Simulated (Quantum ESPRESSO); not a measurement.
# LuTlS2 (P1) in Quantum ESPRESSO: convergence with density cutoff

Aim: find how far density cutoff must go before the results for LuTlS2 settle, at LDA. This setting moves, with any that are tied to it; all else stays.

All numbers are computed with Quantum ESPRESSO 7.5; they aren't measurements. Logs are shortened: lines on timing, memory, paths and dates and some standing lists are left out, and cuts for length are marked.

### 1 The cell of the first run

The typed cell holds 4 atoms: a = 7.836 Å, b = 7.836 Å, c = 7.836 Å, α = 28.97°, β = 28.97°, γ = 28.97°.

The cell comes from a database or a generator and needn't be the stable form of this composition.

The cell isn't the ideal one: atoms moved at random, drawn with an rms of 0.05 Å.

### 2 With density cutoff 144 Ry

pw.in

```
&CONTROL
  calculation = 'scf'
  prefix = 'pwscf'
  outdir = './tmp'
  pseudo_dir = './pseudo'
  tprnfor = .true.
  tstress = .true.
  disk_io = 'nowf'
/
&SYSTEM
  ibrav = 0
  nat = 4
  ntyp = 3
  ecutwfc = 36
  ecutrho = 144
  nbnd = 34
  occupations = 'smearing'
  smearing = 'mv'
  degauss = 0.00734986
/
&ELECTRONS
  conv_thr = 8d-10
  electron_maxstep = 120
  mixing_beta = 0.5
/
ATOMIC_SPECIES
Tl   204.3800 Tl.LDA_PW-JTH.UPF
Lu   174.9668 Lu.LDA_PW-JTH.UPF
S     32.0600 S.LDA_PW-JTH.UPF
CELL_PARAMETERS angstrom
   1.9599665987    1.1315872434    7.5015770200
  -1.9599665987    1.1315872434    7.5015770200
   0.0000000000   -2.2631744868    7.5015770200
ATOMIC_POSITIONS crystal
Tl     0.4845940000    0.5220000000    0.4986590000
Lu    -0.0002030000    0.0016270000   -0.0000800000
S      0.2666670000    0.2813120000    0.2614940000
S      0.7396080000    0.7327530000    0.7285290000
K_POINTS automatic
4 4 4 0 0 0
```

Potentials or basis: JTH 2.0 LDA.

The run is started by

```console
> OMP_NUM_THREADS=1 pw.x -in pw.in > pw.out
```

pw.out:

```text
This program is part of the open-source Quantum ESPRESSO suite
     for quantum simulation of materials; please cite
         "P. Giannozzi et al., J. Phys.:Condens. Matter 21 395502 (2009);
         "P. Giannozzi et al., J. Phys.:Condens. Matter 29 465901 (2017);
         "P. Giannozzi et al., J. Chem. Phys. 152 154105 (2020);
     in publications or presentations arising from this work. More details at

     file Tl.LDA_PW-JTH.UPF: wavefunction(s)  0S 6P 0P 5D 0D renormalized
     file Lu.LDA_PW-JTH.UPF: wavefunction(s)  5S 6S 5P 0P 5D 0D 4F 0F renormalized
     file S.LDA_PW-JTH.UPF: wavefunction(s)  3S 0S 3P 0P renormalized

     G-vector sticks info
     --------------------
     sticks:   dense  smooth     PW     G-vecs:    dense   smooth      PW
     Sum        1221    1221    377                19603    19603    3463

     Using Slab Decomposition

     bravais-lattice index     =            0
     lattice parameter (alat)  =      14.8070  a.u.
     unit-cell volume          =     673.6544 (a.u.)^3
     number of atoms/cell      =            4
     number of atomic types    =            3
     number of electrons       =        50.00
     number of Kohn-Sham states=           34
     kinetic-energy cutoff     =      36.0000  Ry
     charge density cutoff     =     144.0000  Ry
     scf convergence threshold =      8.0E-10
     mixing beta               =       0.5000
     number of iterations used =            8  plain     mixing
     Exchange-correlation= SLA PW NOGX NOGC
                           (   1   4   0   0   0   0   0)

     celldm(1)=  14.807016  celldm(2)=   0.000000  celldm(3)=   0.000000
     celldm(4)=   0.000000  celldm(5)=   0.000000  celldm(6)=   0.000000

     crystal axes: (cart. coord. in units of alat)
               a(1) = (   0.250138   0.144417   0.957379 )
               a(2) = (  -0.250138   0.144417   0.957379 )
               a(3) = (   0.000000  -0.288835   0.957379 )

     reciprocal axes: (cart. coord. in units 2 pi/alat)
               b(1) = (  1.998895  1.154063  0.348173 )
               b(2) = ( -1.998895  1.154063  0.348173 )
               b(3) = (  0.000000 -2.308125  0.348173 )

     PseudoPot. # 1 for Tl read from file:
     Tl.LDA_PW-JTH.UPF
     Pseudo is Projector augmented-wave + core cor, Zval = 13.0
     Generated using ATOMPAW code
     Shape of augmentation charge: BESSEL
     Using radial grid of 1129 points,  6 beta functions with:
                l(1) =   0
                l(2) =   0
                l(3) =   1
                l(4) =   1
                l(5) =   2
                l(6) =   2
     Q(r) pseudized with 0 coefficients

     PseudoPot. # 2 for Lu read from file:
     Lu.LDA_PW-JTH.UPF
     Pseudo is Projector augmented-wave + core cor, Zval = 25.0
     Generated using ATOMPAW code
     Shape of augmentation charge: SINC**2
     Using radial grid of 1118 points,  8 beta functions with:
                l(1) =   0
                l(2) =   0
[... 30 lines left out ...]
         1        Tl     tau(   1) = (  -0.0093567   0.0013396   1.4410976  )
         2        Lu     tau(   2) = (  -0.0004578   0.0002288   0.0012867  )
         3        S      tau(   3) = (  -0.0036633   0.0036091   0.7749724  )
         4        S      tau(   4) = (   0.0017147   0.0022100   2.1070858  )

     number of k points=    36  Marzari-Vanderbilt smearing, width (Ry)=  0.0073
                       cart. coord. in units 2pi/alat
        k(    1) = (   0.0000000   0.0000000   0.0000000), wk =   0.0312500
        k(    2) = (   0.0000000  -0.5770313   0.0870432), wk =   0.0625000
        k(    3) = (   0.0000000   1.1540627  -0.1740864), wk =   0.0312500
        k(    4) = (  -0.4997238  -0.2885157   0.1740864), wk =   0.0625000
        k(    5) = (  -0.4997238   1.4425783  -0.0870432), wk =   0.0625000
        k(    6) = (  -0.4997238   0.8655470   0.0000000), wk =   0.0625000
[... 28 lines left out ...]
        k(   35) = (   1.4991714  -0.2885157   0.1740864), wk =   0.0625000
        k(   36) = (  -0.9994476   1.1540627  -0.1740864), wk =   0.0625000

     Dense  grid:    19603 G-vectors     FFT dimensions: (  60,  60,  60)

     Check: negative core charge=   -0.000016

     Initial potential from superposition of free atoms

     starting charge      49.9936, renormalised to      50.0000

     negative rho (up, down):  9.388E-02 0.000E+00
     Starting wfcs are   66 randomized atomic wfcs

     Self-consistent Calculation

     iteration #  1     ecut=    36.00 Ry     beta= 0.50
     Davidson diagonalization with overlap
     ethr =  1.00E-02,  avg # of iterations =  7.6

     negative rho (up, down):  1.074E-01 0.000E+00
[... 31 lines left out ...]
     iteration #  5     ecut=    36.00 Ry     beta= 0.50
     Davidson diagonalization with overlap
     ethr =  1.00E-02,  avg # of iterations =  2.0
     Minimization algorithm failed to find Fermi energy: reverting to bisection
     Possible cause: smearing is larger than the electronic band-gap.

     negative rho (up, down):  1.000E-01 0.000E+00

     total energy              =   -2023.90548372 Ry
     estimated scf accuracy    <       1.70299398 Ry
[... 79 lines left out ...]
     total energy              =   -2005.71570871 Ry
     estimated scf accuracy    <       0.00598864 Ry

     iteration # 15     ecut=    36.00 Ry     beta= 0.50
     Davidson diagonalization with overlap
     c_bands:  1 eigenvalues not converged
     ethr =  1.20E-05,  avg # of iterations =  8.7

     negative rho (up, down):  1.061E-01 0.000E+00

     total energy              =   -2005.71147291 Ry
     estimated scf accuracy    <       0.01424269 Ry
[... 16 lines left out ...]
     total energy              =   -2005.70682431 Ry
     estimated scf accuracy    <       0.00016139 Ry

     iteration # 18     ecut=    36.00 Ry     beta= 0.50
     Davidson diagonalization with overlap
     c_bands:  1 eigenvalues not converged
     ethr =  3.23E-07,  avg # of iterations =  5.8

     negative rho (up, down):  1.055E-01 0.000E+00

     total energy              =   -2005.70671846 Ry
     estimated scf accuracy    <       0.00001869 Ry
[... 46 lines left out ...]
     iteration # 24     ecut=    36.00 Ry     beta= 0.50
     Davidson diagonalization with overlap
     ethr =  1.26E-11,  avg # of iterations =  2.0

     negative rho (up, down):  1.055E-01 0.000E+00

     End of self-consistent calculation

          k = 0.0000 0.0000 0.0000 (  2427 PWs)   bands (ev):

   -46.5241 -17.2793 -17.1783 -17.1756  -3.5381  -2.4849  -1.6337  -1.6331
    -1.5742  -1.4718  -1.4711   2.3232   4.6788   4.6932   4.6939   4.7376
     4.7574   4.7582   4.7850   6.7382   6.7677   6.8336   7.3975   8.4664
     8.4706  12.0655  12.1132  12.1980  12.8654  14.6688  14.7293  15.2449
    15.2536  15.4452
[... 275 lines left out ...]
   -46.5205 -17.2930 -17.2495 -17.2361  -2.6891  -2.5241  -1.6068  -1.5337
    -1.4884  -1.4222  -1.3954   3.6802   4.6765   4.7209   4.7286   4.7457
     4.7538   4.7579   4.7605   5.2304   6.3420   6.4846   6.7955   7.1538
     7.5162  11.1817  11.3900  12.5680  12.9672  13.2541  14.1322  16.3212
    16.4602  16.8865

     the Fermi energy is     9.9657 ev

!    total energy              =   -2005.70676168 Ry
     total all-electron energy =     -2005.706762 Ry
     estimated scf accuracy    <          5.1E-10 Ry
     smearing contrib. (-TS)   =       0.00000000 Ry
     internal energy E=F+TS    =   -2005.70676168 Ry

     The total energy is F=E-TS. E is the sum of the following terms:
     one-electron contribution =    -567.11696737 Ry
     hartree contribution      =     228.43332321 Ry
     xc contribution           =     -64.67730317 Ry
     ewald contribution        =    -365.62927107 Ry
     one-center paw contrib.   =   -1236.71654328 Ry

     convergence has been achieved in  24 iterations

     negative rho (up, down):  1.055E-01 0.000E+00

     Forces acting on atoms (cartesian axes, Ry/au):

     atom    1 type  1   force =     0.00135522    0.00029168   -0.00353655
     atom    2 type  2   force =    -0.00161086    0.00345220    0.01197699
     atom    3 type  3   force =     0.00447010   -0.00318143   -0.00239771
     atom    4 type  3   force =    -0.00421446   -0.00056246   -0.00604272

     Total force =     0.016212     Total SCF correction =     0.000037

     Computing stress (Cartesian axis) and pressure

     negative rho (up, down):  1.055E-01 0.000E+00
          total   stress  (Ry/bohr**3)                   (kbar)     P=      -41.02
  -0.00025953  -0.00000906  -0.00002690          -38.18       -1.33       -3.96
  -0.00000906  -0.00026750   0.00000895           -1.33      -39.35        1.32
  -0.00002690   0.00000895  -0.00030956           -3.96        1.32      -45.54

=------------------------------------------------------------------------------=
   JOB DONE.
=------------------------------------------------------------------------------=
```

Wall time 5.6 min (1 thread of Arm Neoverse V2, shared host); peak memory 0.28 GiB.

What came out:

```yaml
Free_energy: -27289.0307 eV
Largest_force: 0.323 eV/Å
Band_gap_on_the_k_mesh: 0.96 eV, indirect (least direct gap 2.14 eV)
```

### 3 With density cutoff 180 Ry

pw.in, as its differences from that of step 2:

```diff
@@ -14,3 +14,3 @@
   ecutwfc = 36
-  ecutrho = 144
+  ecutrho = 180
   nbnd = 34
```

Potentials or basis: JTH 2.0 LDA.

The run is started by

```console
> OMP_NUM_THREADS=1 pw.x -in pw.in > pw.out
```

Wall time 5.6 min (1 thread of Arm Neoverse V2, shared host); peak memory 0.37 GiB.

What came out:

```yaml
Free_energy: -27289.0304 eV
Largest_force: 0.323 eV/Å
Band_gap_on_the_k_mesh: 0.96 eV, indirect (least direct gap 2.14 eV)
```

### 4 With density cutoff 216 Ry

pw.in, as its differences from that of step 3:

```diff
@@ -14,3 +14,3 @@
   ecutwfc = 36
-  ecutrho = 180
+  ecutrho = 216
   nbnd = 34
```

The run is started by

```console
> OMP_NUM_THREADS=1 pw.x -in pw.in > pw.out
```

Wall time 6 min (1 thread of Arm Neoverse V2, shared host); peak memory 0.44 GiB.

What came out:

- Free energy: -27289.0301 eV
- Largest force: 0.323 eV/Å
- Band gap on the k mesh: 0.96 eV, indirect (least direct gap 2.14 eV)

### 5 With density cutoff 252 Ry

pw.in, as its differences from that of step 4:

```diff
@@ -14,3 +14,3 @@
   ecutwfc = 36
-  ecutrho = 216
+  ecutrho = 252
   nbnd = 34
```

The run is started by

```console
> OMP_NUM_THREADS=1 pw.x -in pw.in > pw.out
```

Wall time 6 min (1 thread of Arm Neoverse V2, shared host); peak memory 0.54 GiB.

Results:

- Free energy: -27289.0300 eV
- Largest force: 0.323 eV/Å
- Band gap on the k mesh: 0.96 eV, indirect (least direct gap 2.14 eV)

### 6 With density cutoff 288 Ry

pw.in, as its differences from that of step 5:

```diff
@@ -14,3 +14,3 @@
   ecutwfc = 36
-  ecutrho = 252
+  ecutrho = 288
   nbnd = 34
```

Potentials or basis: JTH 2.0 LDA.

The run is started by

```console
> OMP_NUM_THREADS=1 pw.x -in pw.in > pw.out
```

It took 6.3 min on 1 thread of Arm Neoverse V2, shared host; peak memory 0.65 GiB.

The run converged. Its results:

```
Free energy            : -27289.0300 eV
Largest force          : 0.323 eV/Å
Band gap on the k mesh : 0.96 eV, indirect (least direct gap 2.14 eV)
```

### 7 With density cutoff 360 Ry

pw.in, as its differences from that of step 6:

```diff
@@ -14,3 +14,3 @@
   ecutwfc = 36
-  ecutrho = 288
+  ecutrho = 360
   nbnd = 34
```

The run is started by

```console
> OMP_NUM_THREADS=1 pw.x -in pw.in > pw.out
```

Run time: 6.3 min. Hardware: 1 thread of Arm Neoverse V2, shared host; peak memory 0.83 GiB.

The run converged. Its results:

```yaml
Free_energy: -27289.0300 eV
Largest_force: 0.323 eV/Å
Band_gap_on_the_k_mesh: 0.96 eV, indirect (least direct gap 2.14 eV)
```

### 8 With density cutoff 432 Ry

pw.in, as its differences from that of step 7:

```diff
@@ -14,3 +14,3 @@
   ecutwfc = 36
-  ecutrho = 360
+  ecutrho = 432
   nbnd = 34
```

The run is started by

```console
> OMP_NUM_THREADS=1 pw.x -in pw.in > pw.out
```

Wall time 6.8 min (1 thread of Arm Neoverse V2, shared host).

The calculation hadn't finished when its time ran out.

### 9 With density cutoff 576 Ry

pw.in, as its differences from that of step 8:

```diff
@@ -14,3 +14,3 @@
   ecutwfc = 36
-  ecutrho = 432
+  ecutrho = 576
   nbnd = 34
```

Potentials or basis: JTH 2.0 LDA.

The run is started by

```console
> OMP_NUM_THREADS=1 pw.x -in pw.in > pw.out
```

Run time: 3.7 min. Hardware: 1 thread of Arm Neoverse V2, shared host.

The run was cut off at its time limit.

### 10 Summary

| density cutoff | energy less the tightest run, at zero smearing (meV/atom) | SCF cycles | CPU time (s) | peak memory (GiB) |
| --- | --- | --- | --- | --- |
| 144 Ry | -0.18 | 24 | 340 | 0.28 |
| 180 Ry | -0.11 | 24 | 340 | 0.37 |
| 216 Ry | -0.04 | 24 | 360 | 0.44 |
| 252 Ry | 0.00 | 24 | 360 | 0.54 |
| 288 Ry | 0.00 | 24 | 380 | 0.65 |
| 360 Ry | 0.00 | 24 | 380 | 0.83 |
| 432 Ry | timed out after 410 s | - | - | - |
| 576 Ry | timed out after 220 s | - | - | - |

Against the tightest run, the energy stays within 1 meV/atom from 144 Ry on. The tightest run that finished is the yardstick and may itself not be fully converged.

